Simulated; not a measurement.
# LaAs: response to strain

LaAs is deformed so: zz strain of +1 %. What stress and forces result, by LAPW, PAW and all-electron datasets made for the crystal?

Program: an electronic-structure code. Level of theory: DFT PBEsol, scalar-relativistic. These are calculated values, not measurements.

### 1 The structure to begin with

It takes space group Fm-3m (No. 225, cubic). The conventional cell has a = 6.125 Å, b = 6.125 Å, c = 6.125 Å, α = 90.00°, β = 90.00°, γ = 90.00°. La (site symmetry m-3m) has 6 As at 3.06 Å as nearest neighbours. As (site symmetry m-3m) has 6 La at 3.06 Å as nearest neighbours.

As a file:

```xyz
2
Lattice="0.0000 3.0625 3.0625 3.0625 0.0000 3.0625 3.0625 3.0625 0.0000" Properties=species:S:1:pos:R:3 pbc="T T T"
La    0.0000    0.0000    0.0000
As    3.0625    3.0625    3.0625
```

Atoms are numbered in the order of the input: La1, As2.

### 2 After the deformation

Space group Fm-3m before, I4/mmm after.

### 3 LAPW, all electrons

Contents of input.yaml:

```yaml
crystal:
  lattice:
    - [0.0, 3.0625, 3.093125]
    - [3.0625, 0.0, 3.093125]
    - [3.0625, 3.0625, 0.0]
  atoms:
    - { symbol: La, position: [0.0, 0.0, 0.0] }
    - { symbol: As, position: [0.5, 0.5, 0.5] }
kpoints:
  mp_grid: { grid: [12, 12, 12] }
  band_path:
    path:
      - [0.0, 0.0, 0.0]
      - [0.0, 0.5, 0.5]
      - [0.25, 0.75, 0.5]
      - [0.0, 0.5, 0.0]
      - [0.0, 0.0, 0.0]
      - [0.5, 0.5, 0.0]
      - [0.3725370062, 0.6274629938, 0.0]
      - [-0.3725370062, 0.3725370062, 0.0]
      - [0.0, 0.0, 0.0]
    npoints: 5
scf:
  occupations: { method: fermi_dirac, width: 0.05 }
hamiltonian:
  xc: pbesol
  pseudopotentials: { kind: all_electron, lapw: { basis_error: 0.001 } }
output:
  forces: true
  stress: true
  eigenvalues: true
```

On the command line:

```console
dft run input.yaml --threads 1 --pin off --max-ram 3072MiB --backend cpu --events-out ev --progress --plain --runs-dir out
```

Log (excerpt; [...] marks lines left out):

```text
LAPW: plane waves up to 6.725 Å⁻¹, error target 1.0e-3 eV per atom; small_component_spin mean_spin; As in spheres of 1.512 Å, 23 of its electrons in bands, Dirac shells []; La in spheres of 1.551 Å, 29 of its electrons in bands, Dirac shells []
[...]
Pseudopotentials: kind: all_electron
Pseudopotential: La, LAPW, valence charge 29, Koelling and Harmon's equation, gaussian nucleus
Pseudopotential: As, LAPW, valence charge 23, Koelling and Harmon's equation, gaussian nucleus
Functional definition: PBEsol
[...]
Crystal: 2 atoms, lattice volume = 58.020 Å³
Basis set: ecut = 172.30809657136294 eV, 307 PW (Γ), exchange–correlation at level 2
Bands: 32, of which v1, the nominal top of the filled ones, is band 26 counted from 1 (25 counted from 0)
Symmetry: 16 space group operations
Space group: I4/mmm (ITA 139), of the structure as read, at distance tolerance 3.9e-5 Å
k-points: 163 of 1728
[...]
SCF iter   1: F=—  HF=-292503.493327 eV  |F-HF|=—  |Δ(HF+E_count)|=         —  Δρ=2.39e-2  dr2=7.31e-1  ethr=1.41e-3  ⟨swp⟩=2.0  Hψ=32860  notcnv=0
[...]
the basis was enlarged: its passes take 140.8 KiB over the memory plan, 1 of 1 planned eigensolver slots
[...]
SCF iter   9: F=-292503.307550 eV  HF=-292503.307550 eV  |F-HF|=1.65e-8  |Δ(HF+E_count)|=   6.45e-8  Δρ=1.02e-5  dr2=6.71e-8  ethr=1.14e-9  ⟨swp⟩=2.0  Hψ=15990  notcnv=0
[...]
NSCF: frozen V_eff on 41 k-points
SCF converged after 9 iterations
Free energy (F): -292503.307550 eV
[...]
E sigma→0 (E₀):  -292503.306853 eV
Entropy (-TS):   -0.001395 eV (-0.698 meV/atom)
Fermi energy:    12.049986 eV
[...]
--- Forces (eV/Å), atoms counted from 1 ---
  atom   1  La    -0.00000000     0.00000000    -0.00000000
  atom   2  As     0.00000000     0.00000000     0.00000000
[...]
--- Stress (GPa, compression-positive) ---
       -0.702579       0.000000       0.000000
        0.000000      -0.702579       0.000000
        0.000000       0.000000      -2.019743
  P = ⅓ Tr σ = -1.1416 GPa (-11.416 kbar)
--- Band table (eV; the first three rows and the last of 163) ---
[...]
```

It took 44 s on 1 thread of Arm Neoverse V2, shared host; peak memory 0.57 GiB.

In short: pressure -1.14 GPa; no gap.

### 4 Frozen-core PAW

Contents of input.yaml:

```yaml
crystal:
  lattice:
    - [0.0, 3.0625, 3.093125]
    - [3.0625, 0.0, 3.093125]
    - [3.0625, 3.0625, 0.0]
  atoms:
    - { symbol: La, position: [0.0, 0.0, 0.0] }
    - { symbol: As, position: [0.5, 0.5, 0.5] }
kpoints:
  mp_grid: { grid: [12, 12, 12] }
scf:
  occupations: { method: fermi_dirac, width: 0.05 }
hamiltonian:
  xc: pbesol
  pseudopotentials: { kind: paw }
output:
  forces: true
  stress: true
  eigenvalues: true
  efg: { contact_densities: true }
```

On the command line:

```console
dft run input.yaml --threads 1 --pin off --max-ram 3072MiB --backend cpu --events-out ev --progress --plain --runs-dir out
```

Log (excerpt; [...] marks lines left out):

```text
La: output.efg is read without spin–orbit coupling, which moves field gradients at and beside such atoms by some per cent and up to a factor of two; PAW files take it under magnetization.noncollinear and magnetization.spin_orbit
[...]
Pseudopotentials: kind: paw
Pseudopotential: La, paw, valence charge 11, recommended cutoff 420 eV (normal)
Pseudopotential: As, paw, valence charge 15, recommended cutoff 420 eV (normal)
[... 1 set-up line as earlier in the session ...]
[...]
Crystal: 2 atoms, lattice volume = 58.020 Å³
Basis set: ecut = 420 eV, 1139 PW (Γ), exchange–correlation on 60×60×60 points (8 copies of the dense FFT grid, shifted against one another)
Bands: 17, of which v1, the nominal top of the filled ones, is band 13 counted from 1 (12 counted from 0)
[... 2 set-up lines as earlier in the session ...]
k-points: 163 of 1728
[...]
  atom   1  La    -0.00000000     0.00000000     0.00000000
  atom   2  As     0.00000000     0.00000000     0.00000000
[...]
--- Stress (GPa, compression-positive) ---
       -0.728829       0.000000       0.000000
        0.000000      -0.728829       0.000000
        0.000000       0.000000      -2.044469
  P = ⅓ Tr σ = -1.1674 GPa (-11.674 kbar)
--- PAW observables at the nuclei: V_zz in 10²¹ V/m², potentials from the cell's mean, atoms counted from 1 ---
  atom   1  La V_zz =    +1.437923   η = 0.0000   by run symmetry: allowed
            electrostatic potential = -9875.062382 V   contact ρ = 2244022.029237 e/Å³
  atom   2  As V_zz =    +0.793340   η = 0.0000   by run symmetry: allowed
            electrostatic potential = -4518.306847 V   contact ρ = 235050.898291 e/Å³
--- Band table (eV; the first three rows and the last of 163) ---
  k-point 0: bands = ["-24.1469", "-24.1451", "-24.1350", "-24.1350", "-24.1332", "-22.1337", "-5.6760", "-5.6760", "-5.6725", "-0.0276", "9.9528", "9.9848", "9.9848", "11.4398", "11.5165", "11.5165", "12.2132"]
[...]
```

Run time: 9.4 s. Hardware: 1 thread of Arm Neoverse V2, shared host; peak memory 0.49 GiB.

In short: pressure -1.17 GPa; no gap; Vzz La1 1.44 (η = 0.00), As2 0.79 (η = 0.00) (10²¹ V/m²).

### 5 Datasets made for this crystal

input.yaml, as its differences from that of step 4:

```diff
@@ -14,3 +14,3 @@
   xc: pbesol
-  pseudopotentials: { kind: paw }
+  pseudopotentials: { kind: all_electron, datasets: crystal }
 output:
```

On the command line:

```console
dft run input.yaml --threads 1 --pin off --max-ram 3072MiB --backend cpu --events-out ev --progress --plain --runs-dir out
```

Log (excerpt; [...] marks lines left out):

```text
[...]
La: output.efg is read without spin–orbit coupling, which moves field gradients at and beside such atoms by some per cent and up to a factor of two; PAW files take it under magnetization.noncollinear and magnetization.spin_orbit
[...]
[... 1 set-up line as earlier in the session ...]
Pseudopotential: La, paw, valence charge 11, recommended cutoff 300 eV (normal), Koelling and Harmon's equation, gaussian nucleus
Pseudopotential: As, paw, valence charge 15, recommended cutoff 300 eV (normal), Koelling and Harmon's equation, gaussian nucleus
[... 1 set-up line as earlier in the session ...]
[...]
Crystal: 2 atoms, lattice volume = 58.020 Å³
Basis set: ecut = 300 eV, 685 PW (Γ), exchange–correlation on 50×50×50 points (8 copies of the dense FFT grid, shifted against one another)
Bands: 17, of which v1, the nominal top of the filled ones, is band 13 counted from 1 (12 counted from 0)
[...]
--- Forces (eV/Å), atoms counted from 1 ---
  atom   1  La    -0.00000000     0.00000000    -0.00000000
  atom   2  As     0.00000000     0.00000000     0.00000000
[...]
--- Stress (GPa, compression-positive) ---
       -0.704032       0.000000       0.000000
        0.000000      -0.704032       0.000000
        0.000000       0.000000      -2.021023
  P = ⅓ Tr σ = -1.1430 GPa (-11.430 kbar)
--- PAW observables at the nuclei: V_zz in 10²¹ V/m², potentials from the cell's mean, atoms counted from 1 ---
  atom   1  La V_zz =    +1.463195   η = 0.0000   by run symmetry: allowed
            electrostatic potential = -9872.896160 V   contact ρ = 2243570.521456 e/Å³
  atom   2  As V_zz =    +0.794870   η = 0.0000   by run symmetry: allowed
            electrostatic potential = -4516.631599 V   contact ρ = 235120.068049 e/Å³
--- Band table (eV; the first three rows and the last of 163) ---
  k-point 0: bands = ["-21.9705", "-21.9689", "-21.9585", "-21.9585", "-21.9569", "-19.9574", "-3.5019", "-3.5019", "-3.4982", "2.1445", "12.1276", "12.1596", "12.1596", "13.6116", "13.6883"]
[...]
```

Run time: 36 s. Hardware: 1 thread of Arm Neoverse V2, shared host; peak memory 0.86 GiB.

This run gives: pressure -1.14 GPa; no gap; Vzz La1 1.46 (η = 0.00), As2 0.79 (η = 0.00) (10²¹ V/m²).

### 6 Side by side

Stress (GPa, compression positive):

```csv
method,xx,yy,zz,yz,xz,xy
LAPW,-0.70,-0.70,-2.02,0.00,0.00,0.00
PAW,-0.73,-0.73,-2.04,0.00,0.00,0.00
crystal datasets,-0.70,-0.70,-2.02,0.00,0.00,0.00
```

| method | pressure (GPa) | Vzz La1 (10²¹ V/m²) | Vzz As2 (10²¹ V/m²) | SCF cycles, all passes |
| --- | --- | --- | --- | --- |
| LAPW | -1.14 | – | – | 9 |
| PAW | -1.17 | 1.44 | 0.79 | 6 |
| crystal datasets | -1.14 | 1.46 | 0.79 | 9 |

### 7 Results

```
                                 quantity                                              value
                                 pressure  LAPW -1.14, PAW -1.17, crystal datasets -1.14 GPa
largest shear or deviatoric stress (LAPW)                                           0.88 GPa
```

The largest part of the stress beyond the pressure is 0.88 GPa in size, in the zz component; the atoms are carried along and not relaxed. No run of the undeformed cell stands beside it, so the pressure holds what the given cell had before the change. PAW: stress within 0.03 GPa of LAPW. Crystal datasets: stress within 0.01 GPa of LAPW. Spin-orbit coupling is left out, though the cell holds La; in elements this heavy it can shift bands and gaps by tenths of an eV.
